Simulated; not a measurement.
# InSb: a listed cell, distorted in several ways

How do energy, forces, pressure and gap of InSb change under random distortions, further strains and shifts, swapped elements, distortions that keep the symmetry? Each case is one self-consistent run.

Method: DFT PBE, scalar-relativistic, plane waves, PAW.

1 further run of the same task is left out (it didn't finish).

## Step 1: The starting structure

It takes space group Pm-3m (No. 221, cubic). Conventional cell: a = 3.808 Å, b = 3.808 Å, c = 3.808 Å, α = 90.00°, β = 90.00°, γ = 90.00°. Around In (site symmetry m-3m) lie 8 Sb at 3.30 Å. Sb (site symmetry m-3m) has 8 In at 3.30 Å as nearest neighbours.

Coordinates:

```
CELL_PARAMETERS angstrom
3.80765 0.00000 0.00000
0.00000 3.80765 0.00000
0.00000 0.00000 3.80765
ATOMIC_POSITIONS crystal
In 0.00000 0.00000 0.00000
Sb 0.50000 0.50000 0.50000
```

The structure comes from the Materials Project (structure only).

## Step 2: Substitution of an element, cell strained: Sb → P, first probe

What differs from the listed cell: P takes all sites of Sb, and lengths are scaled by 0.932 as a first guess of the size; strain xx, yy, zz, yz, xz, xy = +3.8, +3.8, +3.8, +0.0, +0.0, +0.0 %.

The input, input.yaml:

```yaml
crystal:
  lattice:
    - [3.6831408582, 0.0, 0.0]
    - [0.0, 3.6831408582, 0.0]
    - [0.0, 0.0, 3.6831408582]
  atoms:
    - { symbol: In, position: [0.0, 0.0, 0.0] }
    - { symbol: P, position: [0.5, 0.5, 0.5] }
basis:
  ecutwfc: 420
kpoints:
  mp_grid: { grid: [6, 6, 6] }
hamiltonian:
  xc: pbe
scf:
  occupations: { method: gaussian, width: 0.1 }
output:
  forces: true
  stress: true
  eigenvalues: true
```

Command:

```
$ dft run input.yaml --threads 1 --pin off --max-ram 1331MiB --backend cpu --events-out ev --progress --plain --runs-dir out
```

What it wrote:

```text
Warning: RAYON_NUM_THREADS=1 ignored (pool sized by the plan → 1); use --threads N
Engine: dft, x86_64-unknown-linux-gnu
Pseudopotentials: kind: paw
Pseudopotential: In, paw, valence charge 13, recommended cutoff 420 eV (normal), In.paw
Pseudopotential: P, paw, valence charge 5, recommended cutoff 420 eV (normal), P.paw
Functional definition: PBE
  parameter kappa = 0.804
  parameter beta = 0.06672455060314922
  exchange = pbe_x(kappa = kappa, mu = beta*pi^2/3)
  correlation = pbe_c(beta = beta)
Crystal: 2 atoms, lattice volume = 49.964 Å³
Basis set: ecut = 420 eV, 949 PW (Γ), exchange–correlation on 50×50×50 points (8 copies of the dense FFT grid, shifted against one another)
Bands: 13, of which v1, the nominal top of the filled ones, is band 9 counted from 1 (8 counted from 0)
Symmetry: 48 space group operations
Space group: Pm-3m (ITA 221), of the structure as read, at distance tolerance 3.7e-5 Å
k-points: 20 of 216
Non-local potential: In, projectors of the file, l = 0: 2, l = 1: 2, l = 2: 2, l = 3: 2
Non-local potential: P, projectors of the file, l = 0: 2, l = 1: 2, l = 2: 2
PAW form: soft (Blöchl's): semilocal exchange-correlation on the pseudo side does not see the compensation charge
PAW one-centre angular grid: In, 590 points (default); XC on 64 Gauss nodes
PAW one-centre angular grid: P, 110 points (default); XC on 64 Gauss nodes
Initial density: superposition of atomic densities (neutral atoms: chi_scale 0, normalization atom), corrected by the library's trained network
Initial wavefunctions: pseudopotential atomic-orbital guess
Functional: x = pbe(κ = 0.804, μ = 0.2195149727645171), c = pbe(β = 0.06672455060314922)
SCF iter   1: F=—  HF=-6352.533251 eV  |F-HF|=—  |Δ(HF+E_count)|=         —  Δρ=1.19e-3  dr2=6.20e-4  ethr=1.77e-3  ⟨swp⟩=6.0  Hψ=1556  notcnv=0
preconditioner: auto → none  [metal: Δε(μ)=0.054 eV  Ē_g=13.524 eV  σ=0.100 eV  W_gap=0.28  n_scr=6 (ndim 8)  ℏωp=22.3 eV  f_vac=0.000  D(μ)=2.92/eV (n_scr^D=26)  sad-step TF]
SCF iter   2: F=—  HF=-6352.532111 eV  |F-HF|=—  |Δ(HF+E_count)|=   1.14e-3  Δρ=5.56e-4  dr2=1.90e-4  ethr=3.44e-6  ⟨swp⟩=2.2  Hψ=610  notcnv=0
SCF iter   3: F=—  HF=-6352.532131 eV  |F-HF|=—  |Δ(HF+E_count)|=   2.07e-5  Δρ=2.61e-4  dr2=2.29e-5  ethr=1.06e-6  ⟨swp⟩=1.6  Hψ=297  notcnv=0
SCF iter   4: F=—  HF=-6352.532148 eV  |F-HF|=—  |Δ(HF+E_count)|=   1.68e-5  Δρ=5.27e-5  dr2=5.92e-7  ethr=1.27e-7  ⟨swp⟩=2.1  Hψ=322  notcnv=0
iter 5 did not close the SCF: its close was put off for the readings that it lacked (scf_convergence_deferred on its scf_iter line)
SCF iter   5: F=-6352.532149 eV  HF=-6352.532149 eV  |F-HF|=4.84e-9  |Δ(HF+E_count)|=   7.96e-7  Δρ=2.47e-6  dr2=6.25e-9  ethr=3.29e-9  ⟨swp⟩=3.0  Hψ=481  notcnv=0
SCF iter   6: F=-6352.532149 eV  HF=-6352.532149 eV  |F-HF|=2.27e-11  |Δ(HF+E_count)|=   2.34e-9  Δρ=3.51e-7  dr2=5.08e-11  ethr=3.47e-11  ⟨swp⟩=4.0  Hψ=1046  notcnv=0
SCF 1 converged in 6 iterations: F = -6352.532149 eV  dr2 = 5.08e-11
SCF converged after 6 iterations
Free energy (F): -6352.532149 eV
Harris-Foulkes:  -6352.532149 eV  (|F-HF|=2.27e-11)
Internal energy: -6352.517898 eV  (E = F + TS)
E sigma→0 (E₀):  -6352.525023 eV
Entropy (-TS):   -0.014251 eV (-7.126 meV/atom)
Fermi energy:    7.263806 eV
--- Per-component energies (eV) ---
  E_band       = -43.859913
  E_kinetic    = 304.618907
  E_local      = -1278.275204  (includes V_loc(G=0)·N_el)
  E_nonlocal   = 400.410669
  E_hartree    = 496.417443
  E_xc         = -273.699712
  E_vxc        = -155.799589  (∫ρ·V_xc dr)
  E_paw        = -4722.203750  (= ΣΔE_a)
  E_vpaw       = -307.649755  (= ΣTr[D̂ρ^β])
  E_aug_tail   = 0.000029  (compensation charges beyond the density's cutoff)
  E_ewald      = -1279.786280
  E_smearing   = -0.014251  (= −TS)
  E_closure    = 0.000000  (closes the sum)
  Σ components = -6352.532149   (vs F -6352.532149, Δ=0.00e0)
--- Forces (eV/Å), atoms counted from 1 ---
  atom   1  In    -0.00000000     0.00000000     0.00000000
  atom   2  P      0.00000000    -0.00000000     0.00000000
  max |Σ_I F_I| component: 9.70e-31 eV/Å
--- Stress (GPa, compression-positive) ---
       -7.874555      -0.000000       0.000000
        0.000000      -7.874555       0.000000
        0.000000      -0.000000      -7.874555
  P = ⅓ Tr σ = -7.8746 GPa (-78.746 kbar)
--- Band table (eV; the first three rows and the last of 20) ---
  k-point 0: bands = ["-6.9244", "-6.9244", "-6.7739", "-6.7739", "-6.7739", "-3.7157", "4.8463", "6.7757", "6.7757", "6.7757", "12.3495", "12.3495", "15.5784"]
  k-point 1: bands = ["-6.9220", "-6.8937", "-6.7865", "-6.7865", "-6.7726", "-3.4835", "3.6894", "7.0049", "7.0049", "7.2692", "12.5699", "12.9371", "14.5936"]
  k-point 2: bands = ["-6.9170", "-6.8327", "-6.8116", "-6.8116", "-6.7700", "-2.8798", "1.9167", "7.5710", "7.5710", "8.1984", "11.4557", "12.9652", "12.9652"]
  k-point 19: bands = ["-6.8869", "-6.8869", "-6.8869", "-6.7148", "-6.7148", "-0.9621", "5.5734", "5.5734", "5.5734", "6.0438", "7.7747", "7.7747", "7.7747"]
```

It took 2.5 s on 1 thread of an x86-64 CPU, shared host; peak memory 0.31 GiB.

## Step 3: Substitution of an element, cell strained: Sb → P

input.yaml: that of step 2 with these lines changed.

```diff
@@ -11,3 +11,3 @@
 kpoints:
-  mp_grid: { grid: [6, 6, 6] }
+  mp_grid: { grid: [12, 12, 12] }
 hamiltonian:
```

Command:

```
$ dft run input.yaml --threads 1 --pin off --max-ram 1331MiB --backend cpu --events-out ev --progress --plain --runs-dir out
```

What it wrote:

```text
Warning: RAYON_NUM_THREADS=1 ignored (pool sized by the plan → 1); use --threads N
[... 9 set-up lines as earlier in the session ...]
Crystal: 2 atoms, lattice volume = 49.964 Å³
Basis set: ecut = 420 eV, 949 PW (Γ), exchange–correlation on 50×50×50 points (8 copies of the dense FFT grid, shifted against one another)
Bands: 13, of which v1, the nominal top of the filled ones, is band 9 counted from 1 (8 counted from 0)
[... 2 set-up lines as earlier in the session ...]
k-points: 84 of 1728
[... 8 set-up lines as earlier in the session ...]
SCF iter   1: F=—  HF=-6352.534079 eV  |F-HF|=—  |Δ(HF+E_count)|=         —  Δρ=1.40e-3  dr2=2.00e-3  ethr=1.77e-3  ⟨swp⟩=5.9  Hψ=6508  notcnv=0
preconditioner: auto → none  [metal: Δε(μ)=0.017 eV  Ē_g=13.517 eV  σ=0.100 eV  W_gap=0.10  n_scr=6 (ndim 8)  ℏωp=22.3 eV  f_vac=0.000  D(μ)=1.79/eV (n_scr^D=18)  sad-step TF]
SCF iter   2: F=—  HF=-6352.532759 eV  |F-HF|=—  |Δ(HF+E_count)|=   1.32e-3  Δρ=1.03e-3  dr2=1.21e-3  ethr=1.11e-5  ⟨swp⟩=2.0  Hψ=2489  notcnv=0
SCF iter   3: F=—  HF=-6352.532485 eV  |F-HF|=—  |Δ(HF+E_count)|=   2.74e-4  Δρ=1.98e-4  dr2=2.85e-5  ethr=6.73e-6  ⟨swp⟩=2.0  Hψ=1250  notcnv=0
SCF iter   4: F=—  HF=-6352.532490 eV  |F-HF|=—  |Δ(HF+E_count)|=   4.92e-6  Δρ=4.99e-5  dr2=1.18e-6  ethr=1.58e-7  ⟨swp⟩=2.2  Hψ=1876  notcnv=0
SCF iter   5: F=—  HF=-6352.532491 eV  |F-HF|=—  |Δ(HF+E_count)|=   1.20e-6  Δρ=1.62e-5  dr2=1.18e-7  ethr=6.58e-9  ⟨swp⟩=3.1  Hψ=2132  notcnv=0
SCF iter   6: F=-6352.532491 eV  HF=-6352.532491 eV  |F-HF|=3.72e-9  |Δ(HF+E_count)|=   1.49e-8  Δρ=3.64e-6  dr2=5.34e-9  ethr=5.56e-10  ⟨swp⟩=6.8  Hψ=4886  notcnv=0
SCF 1 converged in 6 iterations: F = -6352.532491 eV  dr2 = 5.34e-9
SCF converged after 6 iterations
Free energy (F): -6352.532491 eV
Harris-Foulkes:  -6352.532491 eV  (|F-HF|=3.72e-9)
Internal energy: -6352.523690 eV  (E = F + TS)
E sigma→0 (E₀):  -6352.528091 eV
Entropy (-TS):   -0.008802 eV (-4.401 meV/atom)
Fermi energy:    7.325163 eV
--- Per-component energies (eV) ---
  E_band       = -43.687411
  E_kinetic    = 304.607790
  E_local      = -1278.426655  (includes V_loc(G=0)·N_el)
  E_nonlocal   = 400.376506
  E_hartree    = 496.565981
  E_xc         = -273.724329
  E_vxc        = -155.828393  (∫ρ·V_xc dr)
  E_paw        = -4722.136731  (= ΣΔE_a)
  E_vpaw       = -307.549625  (= ΣTr[D̂ρ^β])
  E_aug_tail   = 0.000029  (compensation charges beyond the density's cutoff)
  E_ewald      = -1279.786280
  E_smearing   = -0.008802  (= −TS)
  E_closure    = -0.000000  (closes the sum)
  Σ components = -6352.532491   (vs F -6352.532491, Δ=0.00e0)
--- Forces (eV/Å), atoms counted from 1 ---
  atom   1  In    -0.00000000    -0.00000000    -0.00000000
  atom   2  P      0.00000000     0.00000000     0.00000000
  max |Σ_I F_I| component: 1.48e-31 eV/Å
--- Stress (GPa, compression-positive) ---
       -7.776536       0.000000      -0.000000
       -0.000000      -7.776536       0.000000
        0.000000       0.000000      -7.776536
  P = ⅓ Tr σ = -7.7765 GPa (-77.765 kbar)
--- Band table (eV; the first three rows and the last of 84) ---
  k-point 0: bands = ["-6.9003", "-6.9003", "-6.7499", "-6.7499", "-6.7499", "-3.7269", "4.8479", "6.7638", "6.7638", "6.7638", "12.3467", "12.3467", "15.5807"]
  k-point 1: bands = ["-6.8996", "-6.8920", "-6.7533", "-6.7533", "-6.7495", "-3.6679", "4.4887", "6.8224", "6.8224", "6.9266", "12.4023", "12.6147", "15.2943"]
  k-point 2: bands = ["-6.8978", "-6.8695", "-6.7626", "-6.7626", "-6.7486", "-3.4953", "3.6881", "6.9923", "6.9923", "7.2630", "12.5667", "12.9324", "14.5948"]
  k-point 83: bands = ["-6.8633", "-6.8633", "-6.8633", "-6.6903", "-6.6903", "-0.9831", "5.5609", "5.5609", "5.5609", "6.0583", "7.7797", "7.7797", "7.7797"]
```

Run time: 7.9 s. Hardware: 1 thread of an x86-64 CPU, shared host; peak memory 0.36 GiB.

## Step 4: A change within the space group

Against the listed cell: strain xx, yy, zz, yz, xz, xy = -3.9, -3.9, -3.9, +0.0, +0.0, +0.0 %.

The input, input.yaml:

```yaml
crystal:
  lattice:
    - [3.657249746, 0.0, 0.0]
    - [0.0, 3.657249746, 0.0]
    - [0.0, 0.0, 3.657249746]
  atoms:
    - { symbol: In, position: [0.0, 0.0, 0.0] }
    - { symbol: Sb, position: [0.5, 0.5, 0.5] }
basis:
  ecutwfc: 420
kpoints:
  mp_grid: { grid: [12, 12, 12] }
hamiltonian:
  xc: pbe
scf:
  occupations: { method: gaussian, width: 0.1 }
output:
  forces: true
  stress: true
  eigenvalues: true
  populations: true
```

Command:

```
$ dft run input.yaml --threads 1 --pin off --max-ram 1331MiB --backend cpu --events-out ev --progress --plain --runs-dir out
```

What it wrote:

```text
Warning: RAYON_NUM_THREADS=1 ignored (pool sized by the plan → 1); use --threads N
[... 3 set-up lines as earlier in the session ...]
Pseudopotential: Sb, paw, valence charge 15, recommended cutoff 420 eV (normal), Sb.paw
[... 5 set-up lines as earlier in the session ...]
Crystal: 2 atoms, lattice volume = 48.917 Å³
Basis set: ecut = 420 eV, 949 PW (Γ), exchange–correlation on 50×50×50 points (8 copies of the dense FFT grid, shifted against one another)
Bands: 18, of which v1, the nominal top of the filled ones, is band 14 counted from 1 (13 counted from 0)
[... 2 set-up lines as earlier in the session ...]
k-points: 84 of 1728
[... 1 set-up line as earlier in the session ...]
Non-local potential: Sb, projectors of the file, l = 0: 2, l = 1: 2, l = 2: 2, l = 3: 2
[... 2 set-up lines as earlier in the session ...]
PAW one-centre angular grid: Sb, 590 points (default); XC on 64 Gauss nodes
[... 3 set-up lines as earlier in the session ...]
SCF iter   1: F=—  HF=-12082.012200 eV  |F-HF|=—  |Δ(HF+E_count)|=         —  Δρ=1.22e-3  dr2=1.23e-3  ethr=1.77e-3  ⟨swp⟩=6.3  Hψ=16877  notcnv=0  defer=46
automatic band count: the SCF goes on with 22 bands, as 18 were too few: the levels above may hold too much charge
preconditioner: auto → Kerker (q_TF=auto, 2.486 Å⁻¹)  [metal: Δε(μ)=0.047 eV  Ē_g=17.453 eV  σ=0.100 eV  W_gap=0.26  n_scr=18 (ndim 8)  ℏωp=22.5 eV  f_vac=0.000  D(μ)=1.03/eV (n_scr^D=6)]
SCF iter   2: F=—  HF=-12082.010751 eV  |F-HF|=—  |Δ(HF+E_count)|=   1.45e-3  Δρ=8.36e-4  dr2=4.79e-4  ethr=4.39e-6  ⟨swp⟩=2.0  Hψ=3444  notcnv=0  defer=58
SCF iter   3: F=—  HF=-12082.010710 eV  |F-HF|=—  |Δ(HF+E_count)|=   4.08e-5  Δρ=3.36e-4  dr2=9.42e-5  ethr=1.71e-6  ⟨swp⟩=2.7  Hψ=2472  notcnv=0  defer=58
SCF iter   4: F=—  HF=-12082.010696 eV  |F-HF|=—  |Δ(HF+E_count)|=   1.38e-5  Δρ=2.28e-4  dr2=1.57e-5  ethr=3.36e-7  ⟨swp⟩=1.9  Hψ=1805  notcnv=0  defer=58
SCF iter   5: F=—  HF=-12082.010689 eV  |F-HF|=—  |Δ(HF+E_count)|=   6.61e-6  Δρ=3.71e-5  dr2=3.44e-7  ethr=5.60e-8  ⟨swp⟩=2.0  Hψ=2771  notcnv=0  defer=58
SCF iter   6: F=-12082.010689 eV  HF=-12082.010689 eV  |F-HF|=3.05e-8  |Δ(HF+E_count)|=   2.45e-8  Δρ=1.11e-5  dr2=3.47e-8  ethr=3.57e-10  ⟨swp⟩=10.0  Hψ=10479  notcnv=0
SCF 1 converged in 6 iterations: F = -12082.010689 eV  dr2 = 3.47e-8
SCF converged after 6 iterations
Free energy (F): -12082.010689 eV
Harris-Foulkes:  -12082.010689 eV  (|F-HF|=3.05e-8)
Internal energy: -12082.005519 eV  (E = F + TS)
E sigma→0 (E₀):  -12082.008104 eV
Entropy (-TS):   -0.005171 eV (-2.585 meV/atom)
Fermi energy:    12.110653 eV
--- Per-component energies (eV) ---
  E_band       = -135.081144
  E_kinetic    = 450.691326
  E_local      = -2399.953000  (includes V_loc(G=0)·N_el)
  E_nonlocal   = 728.428532
  E_hartree    = 1038.415642
  E_xc         = -355.720835
  E_vxc        = -197.984705  (∫ρ·V_xc dr)
  E_paw        = -8727.426218  (= ΣΔE_a)
  E_vpaw       = -793.104084  (= ΣTr[D̂ρ^β])
  E_aug_tail   = 0.000024  (compensation charges beyond the density's cutoff)
  E_ewald      = -2816.440990
  E_smearing   = -0.005171  (= −TS)
  E_closure    = 0.000000  (closes the sum)
  Σ components = -12082.010689   (vs F -12082.010689, Δ=0.00e0)
--- Forces (eV/Å), atoms counted from 1 ---
  atom   1  In    -0.00000000    -0.00000000     0.00000000
  atom   2  Sb     0.00000000    -0.00000000     0.00000000
  max |Σ_I F_I| component: 7.47e-29 eV/Å
--- Stress (GPa, compression-positive) ---
        7.273739       0.000000       0.000000
        0.000000       7.273739       0.000000
        0.000000       0.000000       7.273739
  P = ⅓ Tr σ = 7.2737 GPa (72.737 kbar)
--- Band table (eV; the first three rows and the last of 84) ---
  k-point 0: bands = ["-16.9743", "-16.9743", "-16.9508", "-16.9508", "-16.9508", "-2.4879", "-2.4879", "-2.3328", "-2.3328", "-2.3328", "-0.0239", "10.6202", "11.3863", "11.3863", "11.3863", "16.2199", "16.2199", "21.4869", "21.4869", "21.4869", "24.6828", "24.6828"]
  k-point 1: bands = ["-16.9742", "-16.9723", "-16.9514", "-16.9514", "-16.9508", "-2.4873", "-2.4787", "-2.3376", "-2.3376", "-2.3327", "0.0515", "9.7212", "11.4762", "11.4762", "11.9389", "16.2762", "16.7644", "20.9917", "21.0625", "21.0625", "23.9436", "24.3027"]
  k-point 2: bands = ["-16.9740", "-16.9668", "-16.9528", "-16.9528", "-16.9506", "-2.4855", "-2.4537", "-2.3505", "-2.3505", "-2.3324", "0.2756", "8.3835", "11.7414", "11.7414", "12.4831", "16.4445", "18.0922", "19.9548", "20.0207", "20.0207", "22.7271", "24.2641"]
  k-point 83: bands = ["-16.9676", "-16.9676", "-16.9676", "-16.9278", "-16.9278", "-2.4894", "-2.4894", "-2.4894", "-2.2427", "-2.2427", "4.5816", "9.7801", "9.7801", "9.7801", "9.9451", "11.4701", "11.4701", "11.4701", "29.9599", "29.9599", "29.9599", "31.9930"]
--- Löwdin populations: 2 sites ---
  site symbol       q [e]
     0     In     13.1592
     1     Sb     14.7633
  spilling = 0.002768 (of n_electrons = 28.000000)
```

Run time: 15 s. Hardware: 1 thread of an x86-64 CPU, shared host; peak memory 0.38 GiB.

Site by site:

```tsv
atom	Löwdin electrons
In1	13.16
Sb2	14.76
```

## Step 5: A change within a subgroup

What differs from the listed cell: strain xx, yy, zz, yz, xz, xy = +3.1, +3.1, +3.1, +1.0, -1.0, +1.0 %; atoms moved by 0.03 Å root mean square, at most 0.03 Å.

The input, input.yaml:

```yaml
crystal:
  lattice:
    - [3.9252322938, 0.03807652, -0.03807652]
    - [0.03807652, 3.9252322938, 0.03807652]
    - [-0.03807652, 0.03807652, 3.9252322938]
  atoms:
    - { symbol: In, position: [-0.0045488685, 0.0045488685, -0.0045488685] }
    - { symbol: Sb, position: [0.5045488685, 0.4954511315, 0.5045488685] }
basis:
  ecutwfc: 420
kpoints:
  mp_grid: { grid: [9, 9, 9] }
hamiltonian:
  xc: pbe
scf:
  occupations: { method: gaussian, width: 0.1 }
output:
  forces: true
  stress: true
  eigenvalues: true
  populations: true
```

Command:

```
$ dft run input.yaml --threads 1 --pin off --max-ram 1331MiB --backend cpu --events-out ev --progress --plain --runs-dir out
```

What it wrote:

```text
Warning: RAYON_NUM_THREADS=1 ignored (pool sized by the plan → 1); use --threads N
[... 9 set-up lines as earlier in the session ...]
Crystal: 2 atoms, lattice volume = 60.461 Å³
Basis set: ecut = 420 eV, 1195 PW (Γ), exchange–correlation on 54×54×54 points (8 copies of the dense FFT grid, shifted against one another)
Bands: 18, of which v1, the nominal top of the filled ones, is band 14 counted from 1 (13 counted from 0)
Symmetry: 6 space group operations
Space group: R3m (ITA 160), of the structure as read, at distance tolerance 3.9e-5 Å
k-points: 85 of 729 (time reversal used)
[... 8 set-up lines as earlier in the session ...]
SCF iter   1: F=—  HF=-12082.069480 eV  |F-HF|=—  |Δ(HF+E_count)|=         —  Δρ=1.03e-3  dr2=1.17e-3  ethr=1.77e-3  ⟨swp⟩=5.6  Hψ=7595  notcnv=0
preconditioner: auto → Kerker (q_TF=auto, 2.400 Å⁻¹)  [metal: Δε(μ)=0.019 eV  Ē_g=13.134 eV  σ=0.100 eV  W_gap=0.11  n_scr=18 (ndim 8)  ℏωp=20.3 eV  f_vac=0.000  D(μ)=1.12/eV (n_scr^D=6)]
SCF iter   2: F=—  HF=-12082.067890 eV  |F-HF|=—  |Δ(HF+E_count)|=   1.59e-3  Δρ=6.65e-4  dr2=3.74e-4  ethr=4.18e-6  ⟨swp⟩=2.0  Hψ=3201  notcnv=0
SCF iter   3: F=—  HF=-12082.067897 eV  |F-HF|=—  |Δ(HF+E_count)|=   7.44e-6  Δρ=2.66e-4  dr2=8.55e-5  ethr=1.33e-6  ⟨swp⟩=2.3  Hψ=2507  notcnv=0
SCF iter   4: F=—  HF=-12082.067898 eV  |F-HF|=—  |Δ(HF+E_count)|=   1.12e-6  Δρ=1.36e-4  dr2=8.25e-6  ethr=3.05e-7  ⟨swp⟩=2.0  Hψ=1781  notcnv=0
SCF iter   5: F=—  HF=-12082.067897 eV  |F-HF|=—  |Δ(HF+E_count)|=   1.15e-6  Δρ=1.41e-5  dr2=1.11e-7  ethr=2.95e-8  ⟨swp⟩=2.0  Hψ=2718  notcnv=0
SCF iter   6: F=-12082.067897 eV  HF=-12082.067897 eV  |F-HF|=4.60e-8  |Δ(HF+E_count)|=   9.33e-8  Δρ=1.13e-5  dr2=5.10e-8  ethr=3.57e-10  ⟨swp⟩=5.6  Hψ=6703  notcnv=0
SCF 1 converged in 6 iterations: F = -12082.067897 eV  dr2 = 5.10e-8
SCF converged after 6 iterations
Free energy (F): -12082.067897 eV
Harris-Foulkes:  -12082.067897 eV  (|F-HF|=4.60e-8)
Internal energy: -12082.062317 eV  (E = F + TS)
E sigma→0 (E₀):  -12082.065107 eV
Entropy (-TS):   -0.005580 eV (-2.790 meV/atom)
Fermi energy:    8.870248 eV
--- Per-component energies (eV) ---
  E_band       = -216.301715
  E_kinetic    = 444.996402
  E_local      = -2699.775662  (includes V_loc(G=0)·N_el)
  E_nonlocal   = 727.506080
  E_hartree    = 1148.298768
  E_xc         = -353.115382
  E_vxc        = -194.343415  (∫ρ·V_xc dr)
  E_paw        = -8726.271550  (= ΣΔE_a)
  E_vpaw       = -791.295512  (= ΣTr[D̂ρ^β])
  E_aug_tail   = 0.000024  (compensation charges beyond the density's cutoff)
  E_ewald      = -2623.700997
  E_smearing   = -0.005580  (= −TS)
  E_closure    = 0.000000  (closes the sum)
  Σ components = -12082.067897   (vs F -12082.067897, Δ=0.00e0)
--- Forces (eV/Å), atoms counted from 1 ---
  atom   1  In     0.03192563    -0.03192563     0.03192563
  atom   2  Sb    -0.03192681     0.03192681    -0.03192681
  max |Σ_I F_I| component: 1.18e-6 eV/Å
--- Stress (GPa, compression-positive) ---
       -3.124709      -0.235469       0.235469
       -0.235469      -3.124709      -0.235469
        0.235469      -0.235469      -3.124709
  P = ⅓ Tr σ = -3.1247 GPa (-31.247 kbar)
--- Band table (eV; the first three rows and the last of 85) ---
  k-point 0: bands = ["-20.0096", "-20.0096", "-20.0017", "-20.0017", "-20.0006", "-5.4058", "-5.4058", "-5.3288", "-5.3278", "-5.3278", "-1.7456", "6.4278", "8.3120", "8.5467", "8.5467", "13.1554", "13.1554", "16.3132"]
  k-point 1: bands = ["-20.0095", "-20.0082", "-20.0020", "-20.0018", "-20.0008", "-5.4053", "-5.3972", "-5.3324", "-5.3314", "-5.3279", "-1.6423", "5.8308", "8.4888", "8.6654", "8.6747", "13.2514", "13.8487", "15.7170"]
  k-point 2: bands = ["-20.0095", "-20.0047", "-20.0029", "-20.0023", "-20.0009", "-5.4040", "-5.3755", "-5.3422", "-5.3406", "-5.3275", "-1.3442", "4.6326", "8.8641", "9.0072", "9.0544", "13.5343", "14.0506", "14.9066"]
  k-point 84: bands = ["-20.0082", "-20.0082", "-20.0068", "-19.9906", "-19.9906", "-5.3985", "-5.3944", "-5.3944", "-5.2856", "-5.2856", "1.1988", "6.1305", "6.8859", "6.9660", "6.9660", "9.1284", "9.1284", "10.0620"]
--- Löwdin populations: 2 sites ---
  site symbol       q [e]
     0     In     13.1227
     1     Sb     14.8204
  spilling = 0.002031 (of n_electrons = 28.000000)
```

It took 22 s on 1 thread of an x86-64 CPU, shared host; peak memory 0.41 GiB.

Per atom:

```tsv
atom	Löwdin electrons
In1	13.12
Sb2	14.82
```

Sizes of the forces (eV/Å): In1 0.06, Sb2 0.06.

(Continued in part 2 of 2.)
